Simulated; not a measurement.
**Ge2 (triplet): PBE, r2SCAN over a scan of the distance Ge1–Ge2, cc-pVDZ**

Aim: run Ge2 (triplet) with these functionals over a scan of the distance Ge1–Ge2, and hold them against the top wave-function level at the same points.

Computed with an electronic-structure code, Gaussian basis. Level: cc-pVDZ, all electrons in the functionals.

Plan: PBE, r2SCAN, at 1.887 Å; 2.197 Å; 2.383 Å; 2.567 Å; 2.851 Å; 3.303 Å; 3.837 Å; 4.320 Å; 5.222 Å; 6.366 Å; 8.115 Å (not every functional at every point).

13 further runs of the same task are left out: 2 for a known fault of the program, 11 that didn't finish.

## (1) What is computed

The geometry derives from a PBE0/def2-TZVP stationary point (not a proven minimum). One bond is set to the value named and the two fragments are kept rigid. No spin-orbit coupling is included. The filled d shell of Ge may be among the frozen orbitals whatever the setting's name suggests; the logs give the count.

2 atoms, charge 0, spin multiplicity 3.

Atoms are counted from 1 here; the program's logs count them from 0.

Bond lengths: Ge1–Ge2 2.383 Å.

No dispersion term is added.

The geometry shown and the zero of energy belong to the point 2.383 Å. The yardstick, FCI, and other wave-function levels (R restricted, U unrestricted, valence and pair active spaces) come from earlier runs.

## (2) PBE, 1.887 Å

in.yaml reads:

```yaml
crystal:
  periodic: [false, false, false]
  atoms:
    - {symbol: Ge, position_ang: [0.000000, 0.000000, 0.000000]}
    - {symbol: Ge, position_ang: [0.000000, 0.000000, 1.887000]}
basis:
  gaussian: {orbitals: cc-pVDZ}
magnetization: {spin_polarized: true, initial_magnetization: 2}
hamiltonian: {xc: {name: PBE}}
output: {orbitals: {seedname: orbitals}}
```

Run with:

```bash
dft run in.yaml --threads 1 --pin off --events-out ev --progress --plain --max-ram 3968MiB --backend cpu
```

Log:

```text
Functional definition: PBE
  name "PBE"
  cite "Perdew, Burke & Ernzerhof, Phys. Rev. Lett. 77, 3865 (1996) doi:10.1103/PhysRevLett.77.3865"
  parent pbe
  parameter kappa = 0.804
  parameter beta = 0.06672455060314922
  exchange = pbe_x(kappa = kappa, mu = beta*pi^2/3)
  correlation = pbe_c(beta = beta)
663 factors; integrals over basis functions are off by at most 1.1e-3 eV
mean field evaluation 1: about -113013.3827 eV, gradient 7.4e0 eV
mean field evaluation 2: about -113013.5188 eV, gradient 6.5e0 eV
mean field evaluation 4: about -113013.8910 eV, gradient 9.3e-2 eV
mean field evaluation 8: about -113013.8928 eV, gradient 4.4e-3 eV
mean field evaluation 16: about -113013.8928 eV, gradient 3.4e-5 eV
mean field evaluation 32: about -113013.8254 eV, gradient 2.4e0 eV
mean field -113013.89277869 eV, -4153.1839560490 hartree, gradient 6.3e-5 eV, S^2 2.001826; 5 other end points of the search recorded, 0 dependent functions left out
reference -113013.89280255 eV, -4153.1839569260 hartree; 33, 31 occupied and 21, 23 virtual orbitals, 663 factors
Total energy: -113013.89280255 eV, -4153.1839569260 hartree
```

It took 2.7 s on 1 thread of AMD EPYC 7R13, shared host.

From the report: ⟨S²⟩ of the determinant 2.002 (pure triplet: 2.00).

## (3) PBE, 2.197 Å

in.yaml, as its differences from that of step 2:

```diff
@@ -4,3 +4,3 @@
     - {symbol: Ge, position_ang: [0.000000, 0.000000, 0.000000]}
-    - {symbol: Ge, position_ang: [0.000000, 0.000000, 1.887000]}
+    - {symbol: Ge, position_ang: [0.000000, 0.000000, 2.197000]}
 basis:
```

Same command.

Log:

```text
Functional definition: PBE
  name "PBE"
  cite "Perdew, Burke & Ernzerhof, Phys. Rev. Lett. 77, 3865 (1996) doi:10.1103/PhysRevLett.77.3865"
  parent pbe
  parameter kappa = 0.804
  parameter beta = 0.06672455060314922
  exchange = pbe_x(kappa = kappa, mu = beta*pi^2/3)
  correlation = pbe_c(beta = beta)
658 factors; integrals over basis functions are off by at most 8.5e-4 eV
mean field evaluation 1: about -113015.3967 eV, gradient 6.7e0 eV
mean field evaluation 2: about -113015.0841 eV, gradient 7.5e0 eV
mean field evaluation 4: about -113015.7785 eV, gradient 8.2e-1 eV
mean field evaluation 8: about -113015.7877 eV, gradient 2.0e-2 eV
mean field evaluation 16: about -113015.7877 eV, gradient 8.3e-5 eV
mean field evaluation 32: about -113015.7877 eV, gradient 1.8e-6 eV
mean field evaluation 64: about -113014.7240 eV, gradient 3.8e0 eV
mean field -113015.78768299 eV, -4153.2535924977 hartree, gradient 5.0e-6 eV, S^2 2.002007; 7 other end points of the search recorded, 0 dependent functions left out
reference -113015.78770778 eV, -4153.2535934087 hartree; 33, 31 occupied and 21, 23 virtual orbitals, 658 factors
Total energy: -113015.78770778 eV, -4153.2535934087 hartree
```

Wall time 4 s (1 thread of AMD EPYC 7R13, shared host).

From the report: ⟨S²⟩ of the determinant 2.002 (pure triplet: 2.00).

## (4) PBE, 2.383 Å

in.yaml, as its differences from that of step 3:

```diff
@@ -4,3 +4,3 @@
     - {symbol: Ge, position_ang: [0.000000, 0.000000, 0.000000]}
-    - {symbol: Ge, position_ang: [0.000000, 0.000000, 2.197000]}
+    - {symbol: Ge, position_ang: [0.000000, 0.000000, 2.383102]}
 basis:
```

The command is unchanged.

Log:

```text
Functional definition: PBE
  name "PBE"
  cite "Perdew, Burke & Ernzerhof, Phys. Rev. Lett. 77, 3865 (1996) doi:10.1103/PhysRevLett.77.3865"
  parent pbe
  parameter kappa = 0.804
  parameter beta = 0.06672455060314922
  exchange = pbe_x(kappa = kappa, mu = beta*pi^2/3)
  correlation = pbe_c(beta = beta)
658 factors; integrals over basis functions are off by at most 6.6e-4 eV
mean field evaluation 1: about -113015.8047 eV, gradient 4.7e0 eV
mean field evaluation 2: about -113015.9627 eV, gradient 2.1e0 eV
mean field evaluation 4: about -113016.0085 eV, gradient 3.7e-2 eV
mean field evaluation 8: about -113016.0045 eV, gradient 5.6e-3 eV
mean field evaluation 16: about -113016.0045 eV, gradient 1.8e-6 eV
mean field evaluation 32: about -113015.8266 eV, gradient 1.4e-4 eV
mean field -113016.00449354 eV, -4153.2615601383 hartree, gradient 1.1e-6 eV, S^2 2.002712; 5 other end points of the search recorded, 0 dependent functions left out
reference -113016.00452093 eV, -4153.2615611449 hartree; 33, 31 occupied and 21, 23 virtual orbitals, 658 factors
Total energy: -113016.00452093 eV, -4153.2615611449 hartree
```

Run time: 3.1 s. Hardware: 1 thread of AMD EPYC 7R13, shared host.

From the report: ⟨S²⟩ of the determinant 2.003 (pure triplet: 2.00).

## (5) PBE, 2.567 Å

in.yaml, as its differences from that of step 4:

```diff
@@ -4,3 +4,3 @@
     - {symbol: Ge, position_ang: [0.000000, 0.000000, 0.000000]}
-    - {symbol: Ge, position_ang: [0.000000, 0.000000, 2.383102]}
+    - {symbol: Ge, position_ang: [0.000000, 0.000000, 2.567000]}
 basis:
```

Launched as before.

Log:

```text
Functional definition: PBE
  name "PBE"
  cite "Perdew, Burke & Ernzerhof, Phys. Rev. Lett. 77, 3865 (1996) doi:10.1103/PhysRevLett.77.3865"
  parent pbe
  parameter kappa = 0.804
  parameter beta = 0.06672455060314922
  exchange = pbe_x(kappa = kappa, mu = beta*pi^2/3)
  correlation = pbe_c(beta = beta)
658 factors; integrals over basis functions are off by at most 9.4e-4 eV
mean field evaluation 1: about -113015.7630 eV, gradient 4.6e0 eV
mean field evaluation 2: about -113015.8991 eV, gradient 1.9e0 eV
mean field evaluation 4: about -113015.9374 eV, gradient 4.2e-2 eV
mean field evaluation 8: about -113015.9371 eV, gradient 2.5e-3 eV
mean field evaluation 16: about -113012.4479 eV, gradient 3.8e0 eV
mean field evaluation 32: about -113015.5530 eV, gradient 1.1e-1 eV
mean field -113015.93705563 eV, -4153.2590818409 hartree, gradient 1.1e-5 eV, S^2 2.002546; 6 other end points of the search recorded, 0 dependent functions left out
reference -113015.93708394 eV, -4153.2590828813 hartree; 33, 31 occupied and 21, 23 virtual orbitals, 658 factors
Total energy: -113015.93708394 eV, -4153.2590828813 hartree
```

Wall time 2.9 s (1 thread of AMD EPYC 7R13, shared host).

From the report: ⟨S²⟩ of the determinant 2.003 (pure triplet: 2.00).

From 2.383 Å: +0.067 eV.

## (6) PBE, 2.851 Å

in.yaml, as its differences from that of step 5:

```diff
@@ -4,3 +4,3 @@
     - {symbol: Ge, position_ang: [0.000000, 0.000000, 0.000000]}
-    - {symbol: Ge, position_ang: [0.000000, 0.000000, 2.567000]}
+    - {symbol: Ge, position_ang: [0.000000, 0.000000, 2.851000]}
 basis:
```

Same command.

Log:

```text
Functional definition: PBE
  name "PBE"
  cite "Perdew, Burke & Ernzerhof, Phys. Rev. Lett. 77, 3865 (1996) doi:10.1103/PhysRevLett.77.3865"
  parent pbe
  parameter kappa = 0.804
  parameter beta = 0.06672455060314922
  exchange = pbe_x(kappa = kappa, mu = beta*pi^2/3)
  correlation = pbe_c(beta = beta)
658 factors; integrals over basis functions are off by at most 1.1e-3 eV
mean field evaluation 1: about -113015.3292 eV, gradient 4.3e0 eV
mean field evaluation 2: about -113015.4379 eV, gradient 1.8e0 eV
mean field evaluation 4: about -113015.4678 eV, gradient 5.3e-2 eV
mean field evaluation 8: about -113015.4655 eV, gradient 1.2e-3 eV
mean field evaluation 16: about -113014.0603 eV, gradient 1.4e0 eV
mean field evaluation 32: about -113011.4286 eV, gradient 3.4e0 eV
mean field evaluation 64: about -113013.4842 eV, gradient 2.5e0 eV
mean field -113015.46550201 eV, -4153.2417525651 hartree, gradient 1.0e-5 eV, S^2 2.002224; 9 other end points of the search recorded, 0 dependent functions left out
reference -113015.46553172 eV, -4153.2417536569 hartree; 33, 31 occupied and 21, 23 virtual orbitals, 658 factors
Total energy: -113015.46553172 eV, -4153.2417536569 hartree
```

Wall time 3.7 s (1 thread of AMD EPYC 7R13, shared host).

From the report: ⟨S²⟩ of the determinant 2.002 (pure triplet: 2.00).

From 2.383 Å: +0.539 eV.

## (7) PBE, 3.303 Å

in.yaml, as its differences from that of step 6:

```diff
@@ -4,3 +4,3 @@
     - {symbol: Ge, position_ang: [0.000000, 0.000000, 0.000000]}
-    - {symbol: Ge, position_ang: [0.000000, 0.000000, 2.851000]}
+    - {symbol: Ge, position_ang: [0.000000, 0.000000, 3.303000]}
 basis:
```

Same command.

Log, shortened:

```text
Functional definition: PBE
  name "PBE"
  cite "Perdew, Burke & Ernzerhof, Phys. Rev. Lett. 77, 3865 (1996) doi:10.1103/PhysRevLett.77.3865"
  parent pbe
[...]
658 factors; integrals over basis functions are off by at most 6.8e-4 eV
[...]
mean field -113014.49030679 eV, -4153.2059148016 hartree, gradient 3.1e-6 eV, S^2 2.001776; 22 other end points of the search recorded, 0 dependent functions left out
reference -113014.49033816 eV, -4153.2059159546 hartree; 33, 31 occupied and 21, 23 virtual orbitals, 658 factors
Total energy: -113014.49033816 eV, -4153.2059159546 hartree
```

Run time: 9.5 s. Hardware: 1 thread of AMD EPYC 7R13, shared host.

From the report: ⟨S²⟩ of the determinant 2.002 (pure triplet: 2.00).

From 2.383 Å: +1.514 eV.

## (8) PBE, 3.837 Å

in.yaml, as its differences from that of step 7:

```diff
@@ -4,3 +4,3 @@
     - {symbol: Ge, position_ang: [0.000000, 0.000000, 0.000000]}
-    - {symbol: Ge, position_ang: [0.000000, 0.000000, 3.303000]}
+    - {symbol: Ge, position_ang: [0.000000, 0.000000, 3.837000]}
 basis:
```

Launched as before.

Log, shortened:

```text
Functional definition: PBE
  name "PBE"
  cite "Perdew, Burke & Ernzerhof, Phys. Rev. Lett. 77, 3865 (1996) doi:10.1103/PhysRevLett.77.3865"
  parent pbe
[...]
658 factors; integrals over basis functions are off by at most 4.6e-4 eV
[...]
mean field -113013.51469214 eV, -4153.1700616246 hartree, gradient 6.6e-7 eV, S^2 2.093693; 19 other end points of the search recorded, 0 dependent functions left out
reference -113013.51472423 eV, -4153.1700628040 hartree; 33, 31 occupied and 21, 23 virtual orbitals, 658 factors
Total energy: -113013.51472423 eV, -4153.1700628040 hartree
```

It took 13 s on 1 thread of AMD EPYC 7R13, shared host.

From the report: ⟨S²⟩ of the determinant 2.094 (pure triplet: 2.00).

From 2.383 Å: +2.490 eV.

## (9) PBE, 4.320 Å

in.yaml, as its differences from that of step 8:

```diff
@@ -4,3 +4,3 @@
     - {symbol: Ge, position_ang: [0.000000, 0.000000, 0.000000]}
-    - {symbol: Ge, position_ang: [0.000000, 0.000000, 3.837000]}
+    - {symbol: Ge, position_ang: [0.000000, 0.000000, 4.320000]}
 basis:
```

The command is unchanged.

Log, shortened:

```text
Functional definition: PBE
  name "PBE"
  cite "Perdew, Burke & Ernzerhof, Phys. Rev. Lett. 77, 3865 (1996) doi:10.1103/PhysRevLett.77.3865"
  parent pbe
[...]
658 factors; integrals over basis functions are off by at most 1.5e-4 eV
[...]
mean field -113013.08682728 eV, -4153.1543378811 hartree, gradient 1.9e-6 eV, S^2 2.978145; 34 other end points of the search recorded, 0 dependent functions left out
reference -113013.08686054 eV, -4153.1543391033 hartree; 33, 31 occupied and 21, 23 virtual orbitals, 658 factors
Total energy: -113013.08686054 eV, -4153.1543391033 hartree
```

Run time: 33 s. Hardware: 1 thread of AMD EPYC 7R13, shared host.

From the report: ⟨S²⟩ of the determinant 2.978 (pure triplet: 2.00). The determinant is far from a pure spin state, so its energy mixes those of several spin states (harmless only where they are near-degenerate, as at dissociation).

From 2.383 Å: +2.918 eV.

## (10) PBE, 5.222 Å

in.yaml, as its differences from that of step 9:

```diff
@@ -4,3 +4,3 @@
     - {symbol: Ge, position_ang: [0.000000, 0.000000, 0.000000]}
-    - {symbol: Ge, position_ang: [0.000000, 0.000000, 4.320000]}
+    - {symbol: Ge, position_ang: [0.000000, 0.000000, 5.222000]}
 basis:
```

Same command.

Log, shortened:

```text
Functional definition: PBE
  name "PBE"
  cite "Perdew, Burke & Ernzerhof, Phys. Rev. Lett. 77, 3865 (1996) doi:10.1103/PhysRevLett.77.3865"
  parent pbe
[...]
658 factors; integrals over basis functions are off by at most 2.4e-4 eV
[...]
mean field -113012.71656559 eV, -4153.1407310147 hartree, gradient 7.7e-7 eV, S^2 3.002209; 31 other end points of the search recorded, 0 dependent functions left out
reference -113012.71660191 eV, -4153.1407323496 hartree; 33, 31 occupied and 21, 23 virtual orbitals, 658 factors
Total energy: -113012.71660191 eV, -4153.1407323496 hartree
```

It took 33 s on 1 thread of AMD EPYC 7R13, shared host.

From the report: ⟨S²⟩ of the determinant 3.002 (pure triplet: 2.00). The determinant is far from a pure spin state, so its energy mixes those of several spin states (harmless only where they are near-degenerate, as at dissociation).

From 2.383 Å: +3.288 eV.

## (11) PBE, 6.366 Å

in.yaml, as its differences from that of step 10:

```diff
@@ -4,3 +4,3 @@
     - {symbol: Ge, position_ang: [0.000000, 0.000000, 0.000000]}
-    - {symbol: Ge, position_ang: [0.000000, 0.000000, 5.222000]}
+    - {symbol: Ge, position_ang: [0.000000, 0.000000, 6.366000]}
 basis:
```

The command is unchanged.

Log, shortened:

```text
Functional definition: PBE
  name "PBE"
  cite "Perdew, Burke & Ernzerhof, Phys. Rev. Lett. 77, 3865 (1996) doi:10.1103/PhysRevLett.77.3865"
  parent pbe
[...]
658 factors; integrals over basis functions are off by at most 1.4e-4 eV
[...]
mean field -113012.57985713 eV, -4153.1357070717 hartree, gradient 5.3e-6 eV, S^2 3.006601; 25 other end points of the search recorded, 0 dependent functions left out
reference -113012.57989574 eV, -4153.1357084903 hartree; 33, 31 occupied and 21, 23 virtual orbitals, 658 factors
Total energy: -113012.57989574 eV, -4153.1357084903 hartree
```

Wall time 59 s (1 thread of AMD EPYC 7R13, shared host).

From the report: ⟨S²⟩ of the determinant 3.007 (pure triplet: 2.00). The determinant is far from a pure spin state, so its energy mixes those of several spin states (harmless only where they are near-degenerate, as at dissociation).

From 2.383 Å: +3.425 eV.

## (12) PBE, 8.115 Å

in.yaml, as its differences from that of step 11:

```diff
@@ -4,3 +4,3 @@
     - {symbol: Ge, position_ang: [0.000000, 0.000000, 0.000000]}
-    - {symbol: Ge, position_ang: [0.000000, 0.000000, 6.366000]}
+    - {symbol: Ge, position_ang: [0.000000, 0.000000, 8.115000]}
 basis:
```

The command is unchanged.

Log, shortened:

```text
Functional definition: PBE
  name "PBE"
  cite "Perdew, Burke & Ernzerhof, Phys. Rev. Lett. 77, 3865 (1996) doi:10.1103/PhysRevLett.77.3865"
  parent pbe
[...]
658 factors; integrals over basis functions are off by at most 1.6e-5 eV
[...]
mean field -113012.56111363 eV, -4153.1350182608 hartree, gradient 6.8e-6 eV, S^2 3.006874; 34 other end points of the search recorded, 0 dependent functions left out
reference -113012.56115709 eV, -4153.1350198578 hartree; 33, 31 occupied and 21, 23 virtual orbitals, 658 factors
Total energy: -113012.56115709 eV, -4153.1350198578 hartree
```

Wall time 1.9 min (1 thread of AMD EPYC 7R13, shared host).

From the report: ⟨S²⟩ of the determinant 3.007 (pure triplet: 2.00). The determinant is far from a pure spin state, so its energy mixes those of several spin states (harmless only where they are near-degenerate, as at dissociation).

From 2.383 Å: +3.443 eV.

## (13) r2SCAN, 1.887 Å

in.yaml reads:

```yaml
crystal:
  periodic: [false, false, false]
  atoms:
    - {symbol: Ge, position_ang: [0.000000, 0.000000, 0.000000]}
    - {symbol: Ge, position_ang: [0.000000, 0.000000, 1.887000]}
basis:
  gaussian: {orbitals: cc-pVDZ}
magnetization: {spin_polarized: true, initial_magnetization: 2}
hamiltonian: {xc: {name: r2SCAN}}
```

Same command.

Log, shortened:

```text
Functional definition: r2SCAN
  name "r2SCAN"
  cite "Furness, Kaplan, Ning, Perdew & Sun, J. Phys. Chem. Lett. 11, 8208 (2020) doi:10.1021/acs.jpclett.0c02405"
  cite "Furness, Kaplan, Ning, Perdew & Sun, J. Phys. Chem. Lett. 11, 9248 (2020) doi:10.1021/acs.jpclett.0c03077"
  parent r2scan
[...]
663 factors; integrals over basis functions are off by at most 1.1e-3 eV
[...]
mean field -113030.32080403 eV, -4153.7876748450 hartree, gradient 1.3e-5 eV, S^2 2.004293; 5 other end points of the search recorded, 0 dependent functions left out
reference -113030.32081267 eV, -4153.7876751625 hartree; 33, 31 occupied and 21, 23 virtual orbitals, 663 factors
Total energy: -113030.32081267 eV, -4153.7876751625 hartree
```

Run time: 7 s. Hardware: 1 thread of AMD EPYC 7R13, shared host.

From the report: ⟨S²⟩ of the determinant 2.004 (pure triplet: 2.00).

## (14) r2SCAN, 2.197 Å

in.yaml reads:

```yaml
crystal:
  periodic: [false, false, false]
  atoms:
    - {symbol: Ge, position_ang: [0.000000, 0.000000, 0.000000]}
    - {symbol: Ge, position_ang: [0.000000, 0.000000, 2.197000]}
basis:
  gaussian: {orbitals: cc-pVDZ}
magnetization: {spin_polarized: true, initial_magnetization: 2}
hamiltonian: {xc: {name: r2SCAN}}
output: {forces: true}
```

Launched as before.

Log, shortened:

```text
Functional definition: r2SCAN
  name "r2SCAN"
  cite "Furness, Kaplan, Ning, Perdew & Sun, J. Phys. Chem. Lett. 11, 8208 (2020) doi:10.1021/acs.jpclett.0c02405"
  cite "Furness, Kaplan, Ning, Perdew & Sun, J. Phys. Chem. Lett. 11, 9248 (2020) doi:10.1021/acs.jpclett.0c03077"
  parent r2scan
[...]
658 factors; integrals over basis functions are off by at most 8.5e-4 eV
[...]
mean field -113032.07480966 eV, -4153.8521333628 hartree, gradient 2.1e-6 eV, S^2 2.005067; 8 other end points of the search recorded, 0 dependent functions left out
[...]
reference -113032.07481855 eV, -4153.8521336895 hartree; 33, 31 occupied and 21, 23 virtual orbitals, 658 factors
Total energy: -113032.07481855 eV, -4153.8521336895 hartree
Atom 0 at     0.000000     0.000000     0.000000 Å, force     0.000000     0.000000    -1.173821 eV/Å
Atom 1 at     0.000000     0.000000     2.197000 Å, force    -0.000000     0.000000     1.173821 eV/Å
Dipole moment:    -0.000000     0.000000    -0.000000 e Å
```

It took 11 s on 1 thread of AMD EPYC 7R13, shared host.

From the report: ⟨S²⟩ of the determinant 2.005 (pure triplet: 2.00).

## (15) r2SCAN, 2.383 Å

in.yaml reads:

```yaml
crystal:
  periodic: [false, false, false]
  atoms:
    - {symbol: Ge, position_ang: [0.000000, 0.000000, 0.000000]}
    - {symbol: Ge, position_ang: [0.000000, 0.000000, 2.383102]}
basis:
  gaussian: {orbitals: cc-pVDZ}
magnetization: {spin_polarized: true, initial_magnetization: 2}
hamiltonian: {xc: {name: r2SCAN}}
```

The command is unchanged.

Log, shortened:

```text
Functional definition: r2SCAN
  name "r2SCAN"
  cite "Furness, Kaplan, Ning, Perdew & Sun, J. Phys. Chem. Lett. 11, 8208 (2020) doi:10.1021/acs.jpclett.0c02405"
  cite "Furness, Kaplan, Ning, Perdew & Sun, J. Phys. Chem. Lett. 11, 9248 (2020) doi:10.1021/acs.jpclett.0c03077"
  parent r2scan
[...]
658 factors; integrals over basis functions are off by at most 6.6e-4 eV
[...]
mean field -113032.24825888 eV, -4153.8585075041 hartree, gradient 1.4e-6 eV, S^2 2.006829; 5 other end points of the search recorded, 0 dependent functions left out
reference -113032.24826814 eV, -4153.8585078446 hartree; 33, 31 occupied and 21, 23 virtual orbitals, 658 factors
Total energy: -113032.24826814 eV, -4153.8585078446 hartree
```

It took 7.5 s on 1 thread of AMD EPYC 7R13, shared host.

From the report: ⟨S²⟩ of the determinant 2.007 (pure triplet: 2.00).

## (16) r2SCAN, 2.567 Å

in.yaml reads:

```yaml
crystal:
  periodic: [false, false, false]
  atoms:
    - {symbol: Ge, position_ang: [0.000000, 0.000000, 0.000000]}
    - {symbol: Ge, position_ang: [0.000000, 0.000000, 2.567000]}
basis:
  gaussian: {orbitals: cc-pVDZ}
magnetization: {spin_polarized: true, initial_magnetization: 2}
hamiltonian: {xc: {name: r2SCAN}}
output: {forces: true}
```

Launched as before.

Log, shortened:

```text
Functional definition: r2SCAN
  name "r2SCAN"
  cite "Furness, Kaplan, Ning, Perdew & Sun, J. Phys. Chem. Lett. 11, 8208 (2020) doi:10.1021/acs.jpclett.0c02405"
  cite "Furness, Kaplan, Ning, Perdew & Sun, J. Phys. Chem. Lett. 11, 9248 (2020) doi:10.1021/acs.jpclett.0c03077"
  parent r2scan
[...]
658 factors; integrals over basis functions are off by at most 9.4e-4 eV
[...]
mean field -113032.10964699 eV, -4153.8534136113 hartree, gradient 1.4e-5 eV, S^2 2.006678; 6 other end points of the search recorded, 0 dependent functions left out
[...]
reference -113032.10965643 eV, -4153.8534139580 hartree; 33, 31 occupied and 21, 23 virtual orbitals, 658 factors
Total energy: -113032.10965643 eV, -4153.8534139580 hartree
Atom 0 at     0.000000     0.000000     0.000000 Å, force     0.000000     0.000000     1.431485 eV/Å
Atom 1 at     0.000000     0.000000     2.567000 Å, force     0.000000     0.000000    -1.431485 eV/Å
Dipole moment:    -0.000000     0.000000    -0.000000 e Å
```

Run time: 9 s. Hardware: 1 thread of AMD EPYC 7R13, shared host.

From the report: ⟨S²⟩ of the determinant 2.007 (pure triplet: 2.00).

From 2.383 Å: +0.139 eV.

(Part 1 of 2 ends here.)
